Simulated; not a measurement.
An input for the program (LiYbCu2P2):

The input run.py:

```python
import json

import ase.io
import numpy as np

import dft as az

atoms = ase.io.read("LiYbCu2P2.xyz")
atoms.set_initial_magnetic_moments([0.37, -0.18, 0.34, 0.0, 0.0, 0.0])

calculation = (
    az.Crystal.from_ase(atoms)
    .calculation()
    .kpoints(6, 6, 3)
    .functional("pbe")
    .pseudopotentials(kind="paw")
    .hubbard("Cu", "d", u_eff=5.0)
    .hubbard("Yb", "f", u_eff=8.0)
    .spin("collinear")
    .occupations(method="fixed")
    .forces()
    .stress()
    .band_table(publish=True)
)
outcome = calculation.run(threads=2, events_out="events.jsonl")

report = outcome.report
for line in open("events.jsonl"):
    event = json.loads(line)
    if event["event"] == "scf_iter":
        d = event["data"]
        print(f"SCF {d['iter']:3d}  HF = {d['harris_foulkes_ev']:.6f} eV  dr2 = {d['dr2_ev']:.2e} eV")
    elif event["event"] in ("relax_step", "md_step"):
        d = event["data"]
        print(f"{event['event']} {d['step']:3d}  E = {d['lagrangian_ev']:.6f} eV")
np.set_printoptions(precision=5, suppress=True, linewidth=110)
print("converged:", report["converged"], "after", report["n_iterations"], "iterations")
print(f"free energy {report['free_energy_ev']:.6f} eV, Fermi level {report['fermi_energy_ev']:.4f} eV")
for key in ("band_edges_ev", "magnetization_mub", "site_moments_mub", "site_moments_nc_mub", "forces_ev_ang",
                "stress_gpa"):
    if report.get(key) is not None:
        print(key, np.array(report[key]), sep="\n")
```

The input LiYbCu2P2.xyz:

```xyz
6
Lattice="3.9833600206 0.0000000000 0.0000000000 -1.9916800103 3.4496909703 0.0000000000 0.0000000000 0.0000000000 6.6089540000" Properties=species:S:1:pos:R:3 pbc="T T T"
Yb    -0.0515148035     -0.0025010260     -0.0746481354
Cu     0.0475214850      2.3185304018      2.2199939113
Cu     1.9588491570      1.1330785967      4.3532056476
P     -0.0082535220      2.3166951662      4.8423012884
P      1.9724483481      1.1515413428      1.8127898195
Li    -0.0113625345      0.0474573987      3.3173181976
```

Potentials or basis: built-in PAW.

Command:

```sh
$ python run.py
```

Question: How does this run end?

Answer: The run stopped without a result. It printed:

Output:

```text
Traceback (most recent call last):
  File "run.py", line 25, in <module>
  [frames inside libraries left out]
dft.RefusalError: inconsistent input (scf.occupations.method, magnetization): a σ = 0 step fill (method: fixed, or a smearing width below the step floor) cannot realise an odd electron count (75) without a locked total moment — the per-k integer fill puts the same N_el/2 bands in each spin channel; set magnetization.spin_polarized: true with magnetization.spin_locking.lock_magnetization: hard and an odd magnetization.initial_magnetization (the unpaired electron then fills one channel), or use a smearing method with a finite width, such as fermi_dirac
```

The run behind this (6 atoms in its input) lasted 0.86 s of wall time on 2 threads of Arm Neoverse V1. The host was shared with other jobs. The program was a development build.
